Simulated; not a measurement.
# HgS: stress in a strained cell

Aim: deform HgS (zz strain of +1 %) and compute stress, forces and field gradients with LAPW, PAW and all-electron datasets made for the crystal.

Method: DFT PBEsol, scalar-relativistic.

## (1) Starting point

Symmetry: F-43m, No. 216, cubic system. The conventional cell has a = 5.858 Å, b = 5.858 Å, c = 5.858 Å, α = 90.00°, β = 90.00°, γ = 90.00°. Hg (site symmetry -43m) is surrounded by 4 S at 2.54 Å. S (site symmetry -43m) is surrounded by 4 Hg at 2.54 Å.

Structure file:

```cif
data_structure
_symmetry_space_group_name_H-M 'P 1'
_symmetry_Int_Tables_number 1
_cell_length_a 4.1422
_cell_length_b 4.1422
_cell_length_c 4.1422
_cell_angle_alpha 60.000
_cell_angle_beta 60.000
_cell_angle_gamma 60.000
_cell_volume 50.26
loop_
_atom_site_label
_atom_site_type_symbol
_atom_site_fract_x
_atom_site_fract_y
_atom_site_fract_z
_atom_site_occupancy
Hg1 Hg 0.00000 0.00000 0.00000 1
S1 S 0.75000 0.75000 0.75000 1
```

Atoms are numbered in the order of the input: Hg1, S2.

## (2) After the deformation

Space group F-43m before, I-4m2 after.

## (3) LAPW, all electrons

Input file input.yaml:

```yaml
crystal:
  lattice:
    - [0.0, 2.929, 2.95829]
    - [2.929, 0.0, 2.95829]
    - [2.929, 2.929, 0.0]
  atoms:
    - { symbol: Hg, position: [0.0, 0.0, 0.0] }
    - { symbol: S, position: [0.75, 0.75, 0.75] }
kpoints:
  mp_grid: { grid: [8, 8, 8] }
  band_path:
    path:
      - [0.0, 0.0, 0.0]
      - [0.5, 0.0, 0.5]
      - [0.75, 0.25, 0.5]
      - [0.5, 0.5, 0.5]
      - [0.0, 0.0, 0.0]
      - [0.5, 0.5, 0.0]
      - [0.6274629938, 0.6274629938, 0.2549259876]
      - [0.3725370062, 0.3725370062, 0.7450740124]
      - [0.0, 0.0, 0.0]
    npoints: 5
scf:
  occupations: { method: fermi_dirac, width: 0.02 }
hamiltonian:
  xc: pbesol
  pseudopotentials: { kind: all_electron, lapw: { basis_error: 0.001 } }
output:
  forces: true
  stress: true
  eigenvalues: true
```

Started as:

```bash
$ dft run input.yaml --threads 1 --pin off --max-ram 3072MiB --backend cpu --events-out ev --progress --plain --runs-dir out
```

What it wrote, shortened:

```text
LAPW: plane waves up to 8.042 Å⁻¹, error target 1.0e-3 eV per atom; small_component_spin mean_spin; S in spheres of 1.097 Å, 14 of its electrons in bands, Dirac shells []; Hg in spheres of 1.448 Å, 44 of its electrons in bands, Dirac shells []
[...]
Pseudopotentials: kind: all_electron
Pseudopotential: Hg, LAPW, valence charge 44, Koelling and Harmon's equation, gaussian nucleus
Pseudopotential: S, LAPW, valence charge 14, Koelling and Harmon's equation, gaussian nucleus
Functional definition: PBEsol
[...]
Crystal: 2 atoms, lattice volume = 50.759 Å³
Basis set: ecut = 246.42269679813268 eV, 459 PW (Γ), exchange–correlation at level 2
Bands: 35, of which v1, the nominal top of the filled ones, is band 29 counted from 1 (28 counted from 0)
Symmetry: 8 space group operations
Space group: I-4m2 (ITA 119), of the structure as read, at distance tolerance 3.7e-5 Å
k-points: 59 of 512 (time reversal used)
[...]
SCF iter   1: F=—  HF=-544530.749362 eV  |F-HF|=—  |Δ(HF+E_count)|=         —  Δρ=3.18e-2  dr2=9.93e-1  ethr=1.71e-3  ⟨swp⟩=2.0  Hψ=12800  notcnv=0
[...]
the basis was enlarged: its passes take 87.5 KiB over the memory plan, 1 of 1 planned eigensolver slots
[...]
SCF iter   7: F=-544530.316175 eV  HF=-544530.316175 eV  |F-HF|=2.57e-8  |Δ(HF+E_count)|=   1.47e-7  Δρ=6.16e-6  dr2=1.31e-8  ethr=4.71e-10  ⟨swp⟩=3.0  Hψ=6189  notcnv=0
[...]
NSCF: frozen V_eff on 41 k-points
SCF converged after 7 iterations
Free energy (F): -544530.316175 eV
[...]
E sigma→0 (E₀):  -544530.316105 eV
Entropy (-TS):   -0.000141 eV (-0.070 meV/atom)
Fermi energy:    9.808418 eV
[...]
--- Forces (eV/Å), atoms counted from 1 ---
  atom   1  Hg     0.00000000     0.00000000     0.00000000
  atom   2  S     -0.00000000     0.00000000     0.00000000
[...]
--- Stress (GPa, compression-positive) ---
        0.028351       0.000000       0.000000
        0.000000       0.028351       0.000000
        0.000000       0.000000      -0.128122
  P = ⅓ Tr σ = -0.0238 GPa (-0.238 kbar)
--- Band table (eV; the first three rows and the last of 59) ---
[...]
```

It took 30 s on 1 thread of Intel Xeon Platinum 8488C (Sapphire Rapids), shared host; peak memory 0.4 GiB.

This run gives: pressure -0.02 GPa; no gap.

## (4) PAW on the default files

Input file input.yaml:

```yaml
crystal:
  lattice:
    - [0.0, 2.929, 2.95829]
    - [2.929, 0.0, 2.95829]
    - [2.929, 2.929, 0.0]
  atoms:
    - { symbol: Hg, position: [0.0, 0.0, 0.0] }
    - { symbol: S, position: [0.75, 0.75, 0.75] }
kpoints:
  mp_grid: { grid: [8, 8, 8] }
scf:
  occupations: { method: fermi_dirac, width: 0.02 }
hamiltonian:
  xc: pbesol
  pseudopotentials: { kind: paw }
output:
  forces: true
  stress: true
  eigenvalues: true
  efg: { contact_densities: true }
```

Started as:

```bash
$ dft run input.yaml --threads 1 --pin off --max-ram 3072MiB --backend cpu --events-out ev --progress --plain --runs-dir out
```

What it wrote, shortened:

```text
Hg: output.efg is read without spin–orbit coupling, which moves field gradients at and beside such atoms by some per cent and up to a factor of two; PAW files take it under magnetization.noncollinear and magnetization.spin_orbit
[...]
Pseudopotentials: kind: paw
Pseudopotential: Hg, paw, valence charge 20, recommended cutoff 420 eV (normal)
Pseudopotential: S, paw, valence charge 6, recommended cutoff 420 eV (normal)
Functional definition: PBEsol
[...]
Crystal: 2 atoms, lattice volume = 50.759 Å³
Basis set: ecut = 420 eV, 965 PW (Γ), exchange–correlation on 60×60×60 points (8 copies of the dense FFT grid, shifted against one another)
Bands: 17, of which v1, the nominal top of the filled ones, is band 13 counted from 1 (12 counted from 0)
Symmetry: 8 space group operations
Space group: I-4m2 (ITA 119), of the structure as read, at distance tolerance 3.7e-5 Å
[...]
  atom   1  Hg    -0.00000000     0.00000000    -0.00000000
  atom   2  S      0.00000000     0.00000000     0.00000000
[...]
--- Stress (GPa, compression-positive) ---
        0.006747      -0.000000      -0.000000
       -0.000000       0.006747       0.000000
        0.000000       0.000000      -0.150350
  P = ⅓ Tr σ = -0.0456 GPa (-0.456 kbar)
--- PAW observables at the nuclei: V_zz in 10²¹ V/m², potentials from the cell's mean, atoms counted from 1 ---
  atom   1  Hg V_zz =    -0.618312   η = 0.0000   by run symmetry: allowed
            electrostatic potential = -16788.406544 V   contact ρ = 14111429.326331 e/Å³
  atom   2  S  V_zz =    +0.157057   η = 0.0000   by run symmetry: allowed
            electrostatic potential = -1634.511431 V   contact ρ = 19702.924709 e/Å³
--- Band table (eV; the first three rows and the last of 59) ---
  k-point 0: bands = ["-106.2376", "-54.6537", "-54.6537", "-54.6534", "-5.1914", "0.9574", "0.9644", "0.9644", "1.8498", "1.8618", "7.4356", "7.9811", "8.0128", "8.0128", "13.9214", "13.9268", "13.9268"]
[...]
```

It took 5.1 s on 1 thread of Intel Xeon Platinum 8488C (Sapphire Rapids), shared host; peak memory 0.45 GiB.

In short: pressure -0.05 GPa; no gap; Vzz Hg1 -0.62 (η = 0.00), S2 0.16 (η = 0.00) (10²¹ V/m²).

## (5) All-electron PAW on datasets made for the crystal

input.yaml, as its differences from that of step 4:

```diff
@@ -14,3 +14,3 @@
   xc: pbesol
-  pseudopotentials: { kind: paw }
+  pseudopotentials: { kind: all_electron, datasets: crystal }
 output:
```

Started as:

```bash
$ dft run input.yaml --threads 1 --pin off --max-ram 3072MiB --backend cpu --events-out ev --progress --plain --runs-dir out
```

What it wrote, shortened:

```text
[...]
Hg: output.efg is read without spin–orbit coupling, which moves field gradients at and beside such atoms by some per cent and up to a factor of two; PAW files take it under magnetization.noncollinear and magnetization.spin_orbit
[...]
Pseudopotentials: kind: all_electron
Pseudopotential: Hg, paw, valence charge 20, recommended cutoff 260 eV (normal), Koelling and Harmon's equation, gaussian nucleus
Pseudopotential: S, paw, valence charge 6, recommended cutoff 260 eV (normal), Koelling and Harmon's equation, gaussian nucleus
Functional definition: PBEsol
[...]
Crystal: 2 atoms, lattice volume = 50.759 Å³
Basis set: ecut = 260 eV, 531 PW (Γ), exchange–correlation on 48×48×48 points (8 copies of the dense FFT grid, shifted against one another)
Bands: 13, of which v1, the nominal top of the filled ones, is band 9 counted from 1 (8 counted from 0)
Symmetry: 8 space group operations
[...]
  atom   1  Hg     0.00000000     0.00000000     0.00000000
  atom   2  S      0.00000000    -0.00000000    -0.00000000
[...]
--- Stress (GPa, compression-positive) ---
        0.026540      -0.000000       0.000000
       -0.000000       0.026540       0.000000
       -0.000000       0.000000      -0.130058
  P = ⅓ Tr σ = -0.0257 GPa (-0.257 kbar)
  It holds what live shells' own plane waves past their cutoff add
--- PAW observables at the nuclei: V_zz in 10²¹ V/m², potentials from the cell's mean, atoms counted from 1 ---
  atom   1  Hg V_zz =    -0.611188   η = 0.0000   by run symmetry: allowed
            electrostatic potential = -16785.232829 V   contact ρ = 14102456.845436 e/Å³
  atom   2  S  V_zz =    +0.155121   η = 0.0000   by run symmetry: allowed
            electrostatic potential = -1633.104656 V   contact ρ = 19720.865171 e/Å³
--- Band table (eV; the first three rows and the last of 59) ---
  k-point 0: bands = ["-3.4003", "2.7474", "2.7543", "2.7543", "3.6394", "3.6515", "9.2265", "9.7712", "9.8029", "9.8029", "15.7125"]
[...]
```

Run time: 9.7 s. Hardware: 1 thread of Intel Xeon Platinum 8488C (Sapphire Rapids), shared host; peak memory 0.62 GiB.

This run gives: pressure -0.03 GPa; no gap; Vzz Hg1 -0.61 (η = 0.00), S2 0.16 (η = 0.00) (10²¹ V/m²).

## (6) Side by side

Stress (GPa, compression positive):

| method | xx | yy | zz | yz | xz | xy |
| --- | --- | --- | --- | --- | --- | --- |
| LAPW | 0.03 | 0.03 | -0.13 | 0.00 | 0.00 | 0.00 |
| PAW | 0.01 | 0.01 | -0.15 | 0.00 | 0.00 | 0.00 |
| crystal datasets | 0.03 | 0.03 | -0.13 | 0.00 | 0.00 | 0.00 |

```
          method  pressure (GPa)  Vzz Hg1 (10²¹ V/m²)  Vzz S2 (10²¹ V/m²)  SCF cycles, all passes
            LAPW           -0.02                    –                   –                       7
             PAW           -0.05                -0.62                0.16                       6
crystal datasets           -0.03                -0.61                0.16                       8
```

## (7) Results

```
                                 quantity                                              value
                                 pressure  LAPW -0.02, PAW -0.05, crystal datasets -0.03 GPa
largest shear or deviatoric stress (LAPW)                                           0.10 GPa
```

In words: The largest part of the stress beyond the pressure is 0.10 GPa in size, in the zz component; the atoms are carried along and not relaxed. No run of the undeformed cell stands beside it, so the pressure holds what the given cell had before the change. PAW: stress within 0.02 GPa of LAPW. Crystal datasets: stress within 0.01 GPa of LAPW. Spin-orbit coupling is left out, though the cell holds Hg; in elements this heavy it can shift bands and gaps by tenths of an eV.
